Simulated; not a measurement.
**CH3AlFNS: one molecule under many settings**

How do the results and run time of CH3AlFNS respond when the settings are drawn wide?

Method: the settings change from run to run; program: unnamed code, Gaussian basis.

### 1 The molecule

An earlier PBE0-D4 in a triple-zeta def2 set relaxation fixed the geometry.

SMILES `N[C]1(F)[AlH][S]1`, 8 atoms, charge 0, spin multiplicity 1.

Atoms are counted from 1 here; the program's logs count them from 0.

Bond lengths: N1–C2 1.415 Å, N1–H6 1.012 Å, N1–H7 1.008 Å, C2–F3 1.378 Å, C2–Al4 1.944 Å, C2–S5 1.900 Å, Al4–S5 2.133 Å, Al4–H8 1.573 Å. Angles: C2–N1–H6 112.0°, C2–N1–H7 112.2°, H6–N1–H7 110.3°, N1–C2–F3 107.4°, N1–C2–Al4 133.4°, N1–C2–S5 110.9°, F3–C2–Al4 116.5°, F3–C2–S5 111.1°, Al4–C2–S5 67.4°, C2–Al4–S5 55.3°, C2–Al4–H8 159.8°, S5–Al4–H8 144.8°, C2–S5–Al4 57.3°.

### 2 revPBE/def2-SVPD

Options: D3(BJ) with three-body dispersion, the search for lower states set to off.

in.yaml

```yaml
crystal:
  periodic: [false, false, false]
  atoms:
    - {symbol: N, position_ang: [0.025474, 0.538494, 1.349462]}
    - {symbol: C, position_ang: [0.466344, 0.171596, 0.055497]}
    - {symbol: F, position_ang: [1.839252, 0.292621, 0.037777]}
    - {symbol: Al, position_ang: [-0.333554, -0.856678, -1.387218]}
    - {symbol: S, position_ang: [-0.333080, 1.273116, -1.269849]}
    - {symbol: H, position_ang: [0.184828, -0.196143, 2.027376]}
    - {symbol: H, position_ang: [-0.943400, 0.817871, 1.356855]}
    - {symbol: H, position_ang: [-0.813765, -2.097977, -2.225699]}
basis:
  gaussian: {orbitals: def2-SVPD}
hamiltonian: {xc: {name: revPBE}, dispersion: d3bjatm}
scf: {lower_state_search: off}
output: {forces: true}
```

Run with:

```bash
$ dft run in.yaml --threads 2 --pin off --events-out ev --progress --plain --max-ram 4352MiB
```

The log of the run, cut to the lines that bear on the results:

```text
Functional definition: revPBE
  name "revPBE"
  cite "Zhang & Yang, Phys. Rev. Lett. 80, 890 (1998) doi:10.1103/PhysRevLett.80.890"
  cite "Perdew, Burke & Ernzerhof, Phys. Rev. Lett. 77, 3865 (1996) doi:10.1103/PhysRevLett.77.3865"
[...]
1220 factors; their error is unknown
[...]
mean field -22710.66155545 eV, -834.6014183234 hartree, gradient 2.1e-6 eV, S^2 0.000000; 0 other end points of the search recorded, 0 dependent functions left out
[...]
reference -22710.66162249 eV, -834.6014207873 hartree; 27, 27 occupied and 111, 111 virtual orbitals, 1220 factors
Total energy: -22711.10503128 eV, -834.6177157596 hartree
Atom 0 at     0.025474     0.538494     1.349462 Å, force     0.159201     0.265581     0.103621 eV/Å
Atom 1 at     0.466344     0.171596     0.055497 Å, force    -0.278709    -0.178938     0.176572 eV/Å
Atom 2 at     1.839252     0.292621     0.037777 Å, force     1.027433     0.033986    -0.037836 eV/Å
Atom 3 at    -0.333554    -0.856678    -1.387218 Å, force    -0.110666    -0.751390    -0.200870 eV/Å
Atom 4 at    -0.333080     1.273116    -1.269849 Å, force    -0.264464     0.945159    -0.382296 eV/Å
Atom 5 at     0.184828    -0.196143     2.027376 Å, force     0.076142    -0.351097     0.404155 eV/Å
Atom 6 at    -0.943400     0.817871     1.356855 Å, force    -0.532965     0.167148     0.062823 eV/Å
Atom 7 at    -0.813765    -2.097977    -2.225699 Å, force    -0.075972    -0.130449    -0.126169 eV/Å
Dipole moment:    -0.432018    -0.607142     0.077263 e Å
Checks for a lower state left out: stability, starts, cluster_reference, orbital_swaps, neighbouring_geometries, increment
```

Run time: 1.7 s. Hardware: 2 threads of Arm Neoverse V2, shared host.

Largest force 1.053 eV/Å, dipole 3.60 D.

### 3 LC-wPBE/6-31G

in.yaml: that of step 2 with these lines changed.

```diff
@@ -12,5 +12,4 @@
 basis:
-  gaussian: {orbitals: def2-SVPD}
-hamiltonian: {xc: {name: revPBE}, dispersion: d3bjatm}
-scf: {lower_state_search: off}
+  gaussian: {orbitals: 6-31G}
+hamiltonian: {xc: {name: LC-wPBE}}
 output: {forces: true}
```

Same command.

The log of the run, cut to the lines that bear on the results:

```text
Functional definition: LC-wPBE
  name "LC-wPBE"
  cite "Vydrov & Scuseria, J. Chem. Phys. 125, 234109 (2006) doi:10.1063/1.2409292"
  cite "Heyd & Scuseria, J. Chem. Phys. 120, 7274 (2004) doi:10.1063/1.1668634"
  cite "Ernzerhof & Perdew, J. Chem. Phys. 109, 3313 (1998) doi:10.1063/1.476928"
  cite "Perdew, Burke & Ernzerhof, Phys. Rev. Lett. 77, 3865 (1996) doi:10.1103/PhysRevLett.77.3865"
  parent pbe
[...]
708 factors; integrals over basis functions are off by at most 2.1e-4 eV
323 factors; integrals over basis functions are off by at most 1.4e-5 eV
[...]
mean field -22711.50512355 eV, -834.6324188793 hartree, gradient 7.8e-5 eV, S^2 0.000000; 0 other end points of the search recorded, 0 dependent functions left out
[...]
reference -22711.50512356 eV, -834.6324188796 hartree; 27, 27 occupied and 32, 32 virtual orbitals, 708 factors
Total energy: -22711.50512356 eV, -834.6324188796 hartree
Atom 0 at     0.025474     0.538494     1.349462 Å, force    -0.726268    -0.941578    -0.033147 eV/Å
Atom 1 at     0.466344     0.171596     0.055497 Å, force    -0.772322     0.405701     0.477829 eV/Å
Atom 2 at     1.839252     0.292621     0.037777 Å, force     1.540902    -0.106668    -0.230602 eV/Å
Atom 3 at    -0.333554    -0.856678    -1.387218 Å, force     0.002406    -1.420531    -0.172628 eV/Å
Atom 4 at    -0.333080     1.273116    -1.269849 Å, force    -0.272778     1.473509    -0.416554 eV/Å
Atom 5 at     0.184828    -0.196143     2.027376 Å, force     0.281253     0.117961     0.266253 eV/Å
Atom 6 at    -0.943400     0.817871     1.356855 Å, force    -0.036908     0.488354     0.155265 eV/Å
Atom 7 at    -0.813765    -2.097977    -2.225699 Å, force    -0.016285    -0.016746    -0.046416 eV/Å
Dipole moment:    -0.572024    -0.911974     0.024479 e Å
```

Wall time 1.6 s (2 threads of Arm Neoverse V2, shared host).

Largest force 1.562 eV/Å, dipole 5.17 D.

### 4 PBE0-DH/cc-pVTZ-DK

Options: coordinates scaled by 1.25, the search for lower states set to full.

in.yaml

```yaml
crystal:
  periodic: [false, false, false]
  atoms:
    - {symbol: N, position_ang: [0.031843, 0.673117, 1.686828]}
    - {symbol: C, position_ang: [0.582931, 0.214495, 0.069372]}
    - {symbol: F, position_ang: [2.299065, 0.365776, 0.047221]}
    - {symbol: Al, position_ang: [-0.416942, -1.070848, -1.734023]}
    - {symbol: S, position_ang: [-0.416350, 1.591395, -1.587311]}
    - {symbol: H, position_ang: [0.231035, -0.245179, 2.534220]}
    - {symbol: H, position_ang: [-1.179250, 1.022339, 1.696068]}
    - {symbol: H, position_ang: [-1.017206, -2.622471, -2.782124]}
basis:
  gaussian: {orbitals: cc-pVTZ-DK}
hamiltonian: {xc: {name: PBE0-DH}}
scf: {lower_state_search: full}
```

The command is unchanged.

The log of the run, cut to the lines that bear on the results:

```text
Functional definition: PBE0-DH
  name "PBE0-DH"
  cite "Brémond & Adamo, J. Chem. Phys. 135, 024106 (2011) doi:10.1063/1.3604569"
  cite "Perdew, Burke & Ernzerhof, Phys. Rev. Lett. 77, 3865 (1996) doi:10.1103/PhysRevLett.77.3865"
[...]
1195 factors; integrals over basis functions are off by at most 9.3e-4 eV
[...]
mean field -22746.09526322 eV, -835.9035830664 hartree, gradient 5.8e-6 eV, S^2 0.000000; 0 other end points of the search recorded, 0 dependent functions left out; unrestricted orbitals would lower it
13 core orbitals not correlated: weight in the atoms' cores, before any rotation towards them, 1.000 or more for the frozen orbitals, at most 0.000 for the correlated occupied ones
reference -22746.09528478 eV, -835.9035838585 hartree; 14, 14 occupied and 173, 173 virtual orbitals, 1195 factors
second order -32.78002628 eV of doubles, -0.00000000 eV of singles
Total energy: -22750.19278806 eV, -836.0541643268 hartree
Relativity: scalar
```

Run time: 7.5 s. Hardware: 2 threads of Arm Neoverse V2, shared host; peak memory 0.42 GiB.

### 5 PBE-QIDH/6-31G

Options: multiplicity 3, atoms shaken by 0.15 Å, high accuracy.

in.yaml

```yaml
crystal:
  periodic: [false, false, false]
  atoms:
    - {symbol: N, position_ang: [0.003401, 0.518777, 1.200658]}
    - {symbol: C, position_ang: [0.447425, 0.250243, -0.166234]}
    - {symbol: F, position_ang: [1.675492, 0.163037, 0.023802]}
    - {symbol: Al, position_ang: [-0.390476, -0.938245, -1.417995]}
    - {symbol: S, position_ang: [-0.236798, 1.437649, -1.005811]}
    - {symbol: H, position_ang: [0.401826, -0.223269, 2.275122]}
    - {symbol: H, position_ang: [-0.904974, 0.947751, 0.931554]}
    - {symbol: H, position_ang: [-1.023766, -2.165534, -2.236453]}
basis:
  gaussian: {orbitals: 6-31G}
magnetization: {spin_polarized: true, initial_magnetization: 2}
hamiltonian: {xc: {name: PBE-QIDH}}
accuracy: high
output: {forces: true}
```

The command is unchanged.

The log of the run, cut to the lines that bear on the results:

```text
Functional definition: PBE-QIDH
  name "PBE-QIDH"
  cite "Brémond, Sancho-García, Pérez-Jiménez & Adamo, J. Chem. Phys. 141, 031101 (2014) doi:10.1063/1.4890314"
  cite "Perdew, Burke & Ernzerhof, Phys. Rev. Lett. 77, 3865 (1996) doi:10.1103/PhysRevLett.77.3865"
[...]
1488 factors; integrals over basis functions are off by at most 3.6e-9 eV
[...]
mean field -22686.40383686 eV, -833.7099636079 hartree, gradient 9.3e-8 eV, S^2 2.028293; 4 other end points of the search recorded, 0 dependent functions left out
13 core orbitals not correlated: weight in the atoms' cores, before any rotation towards them, 1.000 or more for the frozen orbitals, at most 0.000 for the correlated occupied ones
reference -22686.40383811 eV, -833.7099636539 hartree; 15, 13 occupied and 31, 33 virtual orbitals, 1488 factors
second order -13.07432764 eV of doubles, -0.00000000 eV of singles
[...]
Total energy: -22690.76194733 eV, -833.8701212134 hartree
Atom 0 at     0.003401     0.518777     1.200658 Å, force    -0.299343    -3.569023     2.960693 eV/Å
Atom 1 at     0.447425     0.250243    -0.166234 Å, force    -2.930183    -1.179462     8.544786 eV/Å
Atom 2 at     1.675492     0.163037     0.023802 Å, force    10.144915    -1.650779    -0.858559 eV/Å
Atom 3 at    -0.390476    -0.938245    -1.417995 Å, force    -0.998593    -1.891120    -2.544464 eV/Å
Atom 4 at    -0.236798     1.437649    -1.005811 Å, force    -3.209353     5.478437    -6.903539 eV/Å
Atom 5 at     0.401826    -0.223269     2.275122 Å, force    -2.126910     2.963296    -4.586978 eV/Å
Atom 6 at    -0.904974     0.947751     0.931554 Å, force    -0.448886    -0.489336     2.855241 eV/Å
Atom 7 at    -1.023766    -2.165534    -2.236453 Å, force    -0.131646     0.337987     0.532820 eV/Å
Dipole moment:    -0.275975    -0.290948     0.655372 e Å
```

Wall time 23 s (2 threads of Arm Neoverse V2, shared host); peak memory 0.32 GiB.

Largest force 10.314 eV/Å, dipole 3.69 D, ⟨S²⟩ 2.028.

### 6 BHLYP/def2-SVP

This run has unrestricted orbitals, D4 dispersion, high accuracy.

in.yaml

```yaml
crystal:
  periodic: [false, false, false]
  atoms:
    - {symbol: N, position_ang: [0.025474, 0.538494, 1.349462]}
    - {symbol: C, position_ang: [0.466344, 0.171596, 0.055497]}
    - {symbol: F, position_ang: [1.839252, 0.292621, 0.037777]}
    - {symbol: Al, position_ang: [-0.333554, -0.856678, -1.387218]}
    - {symbol: S, position_ang: [-0.333080, 1.273116, -1.269849]}
    - {symbol: H, position_ang: [0.184828, -0.196143, 2.027376]}
    - {symbol: H, position_ang: [-0.943400, 0.817871, 1.356855]}
    - {symbol: H, position_ang: [-0.813765, -2.097977, -2.225699]}
basis:
  gaussian: {orbitals: def2-SVP}
magnetization: {spin_polarized: true, initial_magnetization: 0}
hamiltonian: {xc: {name: BHLYP}, dispersion: d4}
accuracy: high
output: {forces: true}
```

Same command.

The log of the run, cut to the lines that bear on the results:

```text
Functional definition: BHLYP
  name "BHLYP"
  cite "Becke, J. Chem. Phys. 98, 1372 (1993) doi:10.1063/1.464304"
  cite "Becke, Phys. Rev. A 38, 3098 (1988) doi:10.1103/PhysRevA.38.3098"
  cite "Lee, Yang & Parr, Phys. Rev. B 37, 785 (1988) doi:10.1103/PhysRevB.37.785"
[...]
2049 factors; integrals over basis functions are off by at most 4.0e-9 eV
[...]
mean field -22712.06832205 eV, -834.6531160426 hartree, gradient 7.6e-8 eV, S^2 0.000000; 0 other end points of the search recorded, 0 dependent functions left out
[...]
reference -22712.06834899 eV, -834.6531170324 hartree; 27, 27 occupied and 66, 66 virtual orbitals, 2049 factors
Total energy: -22712.32294096 eV, -834.6624731149 hartree
Atom 0 at     0.025474     0.538494     1.349462 Å, force    -0.086502    -0.094864    -0.079669 eV/Å
Atom 1 at     0.466344     0.171596     0.055497 Å, force     0.405575     0.100633     0.118570 eV/Å
Atom 2 at     1.839252     0.292621     0.037777 Å, force    -0.465162    -0.095846    -0.054720 eV/Å
Atom 3 at    -0.333554    -0.856678    -1.387218 Å, force     0.000078    -0.098421    -0.055387 eV/Å
Atom 4 at    -0.333080     1.273116    -1.269849 Å, force    -0.008409     0.007940    -0.048636 eV/Å
Atom 5 at     0.184828    -0.196143     2.027376 Å, force    -0.033446     0.062450    -0.064412 eV/Å
Atom 6 at    -0.943400     0.817871     1.356855 Å, force     0.113174    -0.036276     0.055263 eV/Å
Atom 7 at    -0.813765    -2.097977    -2.225699 Å, force     0.074692     0.154384     0.128991 eV/Å
Dipole moment:    -0.501309    -0.699493     0.033545 e Å
```

Wall time 9.5 s (2 threads of Arm Neoverse V2, shared host); peak memory 0.49 GiB.

Largest force 0.478 eV/Å, dipole 4.14 D, ⟨S²⟩ 0.000.

### 7 revPBE/cc-pVTZ

Set apart from the defaults: charge +1, multiplicity 2, relativity set to scalar.

in.yaml: that of step 6 with these lines changed.

```diff
@@ -12,6 +12,6 @@
 basis:
-  gaussian: {orbitals: def2-SVP}
-magnetization: {spin_polarized: true, initial_magnetization: 0}
-hamiltonian: {xc: {name: BHLYP}, dispersion: d4}
-accuracy: high
+  gaussian: {orbitals: cc-pVTZ}
+total_charge: 1
+magnetization: {spin_polarized: true, initial_magnetization: 1}
+hamiltonian: {xc: {name: revPBE}, pseudopotentials: {relativity: scalar}}
 output: {forces: true}
```

Same command.

The log of the run, cut to the lines that bear on the results:

```text
Functional definition: revPBE
  name "revPBE"
  cite "Zhang & Yang, Phys. Rev. Lett. 80, 890 (1998) doi:10.1103/PhysRevLett.80.890"
  cite "Perdew, Burke & Ernzerhof, Phys. Rev. Lett. 77, 3865 (1996) doi:10.1103/PhysRevLett.77.3865"
[...]
1206 factors; their error is unknown
[...]
mean field -22754.36958023 eV, -836.2076586078 hartree, gradient 6.2e-5 eV, S^2 0.752643; 2 other end points of the search recorded, 0 dependent functions left out
[...]
reference -22754.36963277 eV, -836.2076605388 hartree; 27, 26 occupied and 173, 174 virtual orbitals, 1206 factors
Total energy: -22754.36963277 eV, -836.2076605388 hartree
Relativity: scalar
Atom 0 at     0.025474     0.538494     1.349462 Å, force    -0.270256    -1.536613    -1.103400 eV/Å
Atom 1 at     0.466344     0.171596     0.055497 Å, force     1.421513     3.777523     2.065159 eV/Å
Atom 2 at     1.839252     0.292621     0.037777 Å, force    -0.274460    -0.928310    -0.261717 eV/Å
Atom 3 at    -0.333554    -0.856678    -1.387218 Å, force    -1.104011    -1.105947    -1.889870 eV/Å
Atom 4 at    -0.333080     1.273116    -1.269849 Å, force     0.181379    -0.336155    -0.064047 eV/Å
Atom 5 at     0.184828    -0.196143     2.027376 Å, force     0.521088    -0.043700     0.865459 eV/Å
Atom 6 at    -0.943400     0.817871     1.356855 Å, force    -0.611011     0.300073     0.146276 eV/Å
Atom 7 at    -0.813765    -2.097977    -2.225699 Å, force     0.135760    -0.126872     0.242139 eV/Å
Dipole moment:    -0.562646    -0.709276     0.258405 e Å
```

Wall time 7.5 s (2 threads of Arm Neoverse V2, shared host); peak memory 0.33 GiB.

Largest force 4.534 eV/Å, ⟨S²⟩ 0.753.

### 8 PBE-QIDH/6-31G*

Set apart from the defaults: relativity set to none.

in.yaml: that of step 7 with these lines changed.

```diff
@@ -12,6 +12,4 @@
 basis:
-  gaussian: {orbitals: cc-pVTZ}
-total_charge: 1
-magnetization: {spin_polarized: true, initial_magnetization: 1}
-hamiltonian: {xc: {name: revPBE}, pseudopotentials: {relativity: scalar}}
+  gaussian: {orbitals: "6-31G*"}
+hamiltonian: {xc: {name: PBE-QIDH}, pseudopotentials: {relativity: none}}
 output: {forces: true}
```

Same command.

The log of the run, cut to the lines that bear on the results:

```text
Functional definition: PBE-QIDH
  name "PBE-QIDH"
  cite "Brémond, Sancho-García, Pérez-Jiménez & Adamo, J. Chem. Phys. 141, 031101 (2014) doi:10.1063/1.4890314"
  cite "Perdew, Burke & Ernzerhof, Phys. Rev. Lett. 77, 3865 (1996) doi:10.1103/PhysRevLett.77.3865"
[...]
836 factors; integrals over basis functions are off by at most 9.9e-4 eV
[...]
mean field -22696.55901875 eV, -834.0831596588 hartree, gradient 4.9e-6 eV, S^2 0.000000; 0 other end points of the search recorded, 0 dependent functions left out
13 core orbitals not correlated: weight in the atoms' cores, before any rotation towards them, 1.000 or more for the frozen orbitals, at most 0.000 for the correlated occupied ones
reference -22696.55903127 eV, -834.0831601188 hartree; 14, 14 occupied and 62, 62 virtual orbitals, 836 factors
second order -19.90218232 eV of doubles, -0.00000000 eV of singles
[...]
Total energy: -22703.19309204 eV, -834.3269573554 hartree
Atom 0 at     0.025474     0.538494     1.349462 Å, force     0.015568     0.081858     0.077802 eV/Å
Atom 1 at     0.466344     0.171596     0.055497 Å, force     0.050547     0.102039    -0.071139 eV/Å
Atom 2 at     1.839252     0.292621     0.037777 Å, force    -0.144859    -0.052822     0.006519 eV/Å
Atom 3 at    -0.333554    -0.856678    -1.387218 Å, force     0.024121    -0.030647    -0.018389 eV/Å
Atom 4 at    -0.333080     1.273116    -1.269849 Å, force     0.043136    -0.061406     0.062114 eV/Å
Atom 5 at     0.184828    -0.196143     2.027376 Å, force    -0.017160     0.011359    -0.077953 eV/Å
Atom 6 at    -0.943400     0.817871     1.356855 Å, force     0.027907    -0.056070     0.024468 eV/Å
Atom 7 at    -0.813765    -2.097977    -2.225699 Å, force     0.000740     0.005690    -0.003422 eV/Å
Dipole moment:    -0.473619    -0.728659     0.057411 e Å
```

Wall time 5.5 s (2 threads of Arm Neoverse V2, shared host).

Largest force 0.154 eV/Å, dipole 4.18 D.

### 9 HF/cc-pVTZ-DK

This run has the search for lower states set to off.

in.yaml: that of step 8 with these lines changed.

```diff
@@ -12,4 +12,5 @@
 basis:
-  gaussian: {orbitals: "6-31G*"}
-hamiltonian: {xc: {name: PBE-QIDH}, pseudopotentials: {relativity: none}}
+  gaussian: {orbitals: cc-pVTZ-DK}
+hamiltonian: {xc: {name: HF}}
+scf: {lower_state_search: off}
 output: {forces: true}
```

Same command.

The log of the run, cut to the lines that bear on the results:

```text
Functional definition: HF
  name "HF"
  cite "Fock, Z. Phys. 61, 126 (1930) doi:10.1007/BF01340294"
  parent pbe
[...]
1532 factors; their error is unknown
[...]
mean field -22712.43045362 eV, -834.6664241323 hartree, gradient 2.0e-6 eV, S^2 0.000000; 0 other end points of the search recorded, 0 dependent functions left out
[...]
reference -22712.43045362 eV, -834.6664241323 hartree; 27, 27 occupied and 173, 173 virtual orbitals, 1532 factors
Total energy: -22712.43045362 eV, -834.6664241323 hartree
Relativity: scalar
Atom 0 at     0.025474     0.538494     1.349462 Å, force    -0.461465    -0.252818     0.570006 eV/Å
Atom 1 at     0.466344     0.171596     0.055497 Å, force     0.569378    -0.024016    -0.165426 eV/Å
Atom 2 at     1.839252     0.292621     0.037777 Å, force    -0.737415    -0.029405     0.004450 eV/Å
Atom 3 at    -0.333554    -0.856678    -1.387218 Å, force    -0.074567     0.039313    -0.108157 eV/Å
Atom 4 at    -0.333080     1.273116    -1.269849 Å, force     0.086147    -0.076396    -0.033805 eV/Å
Atom 5 at     0.184828    -0.196143     2.027376 Å, force    -0.146451     0.471778    -0.458193 eV/Å
Atom 6 at    -0.943400     0.817871     1.356855 Å, force     0.661825    -0.227628     0.036823 eV/Å
Atom 7 at    -0.813765    -2.097977    -2.225699 Å, force     0.102548     0.099172     0.154301 eV/Å
Dipole moment:    -0.499568    -0.791140     0.003808 e Å
Checks for a lower state left out: stability, starts, cluster_reference, orbital_swaps, neighbouring_geometries, increment
```

It took 3.5 s on 2 threads of Arm Neoverse V2, shared host; peak memory 0.55 GiB.

Largest force 0.776 eV/Å, dipole 4.49 D.

### 10 The runs in one table

| level | charge | multiplicity | geometry | functions | energy (eV) | time |
| --- | --- | --- | --- | --- | --- | --- |
| revPBE/def2-SVPD | 0 | 1 | relaxed | 138 | -22711.105 | 1.7 s |
| LC-wPBE/6-31G | 0 | 1 | relaxed | 59 | -22711.505 | 1.6 s |
| PBE0-DH/cc-pVTZ-DK | 0 | 1 | scaled | 200 | -22750.193 | 7.5 s |
| PBE-QIDH/6-31G | 0 | 3 | shaken | 59 | -22690.762 | 23 s |
| BHLYP/def2-SVP | 0 | 1 | relaxed | 93 | -22712.323 | 9.5 s |
| revPBE/cc-pVTZ | 1 | 2 | relaxed | 200 | -22754.370 | 7.5 s |
| PBE-QIDH/6-31G* | 0 | 1 | relaxed | 89 | -22703.193 | 5.5 s |
| HF/cc-pVTZ-DK | 0 | 1 | relaxed | 200 | -22712.430 | 3.5 s |

### 11 Results

| quantity | value |
| --- | --- |
| runs | 8 |
| quickest | LC-wPBE/6-31G, 1.6 s |
| slowest | PBE-QIDH/6-31G, 23 s |
| spread of total energies, same state and geometry | 9.2 eV |
| dipole, same state and geometry | 3.60 to 5.17 D |

Run time spans a factor of 14, from LC-wPBE/6-31G to PBE-QIDH/6-31G. The jobs differ in tasks and options as well as level. Total energies at one charge and spin differ by 9 eV between levels, so only differences within one level mean anything. Some of these runs are scalar-relativistic and others not, which shifts the totals of all-electron atoms past neon by eV; core potentials, where a basis has them, take the core out of the total altogether. At the PBE0-D4/def2-TZVP geometry and in the same state, runs without warnings or point charges leave forces up to 1.56 eV/Å (LC-wPBE/6-31G). At that geometry and state the dipole changes by 44 % between the lowest and highest value.
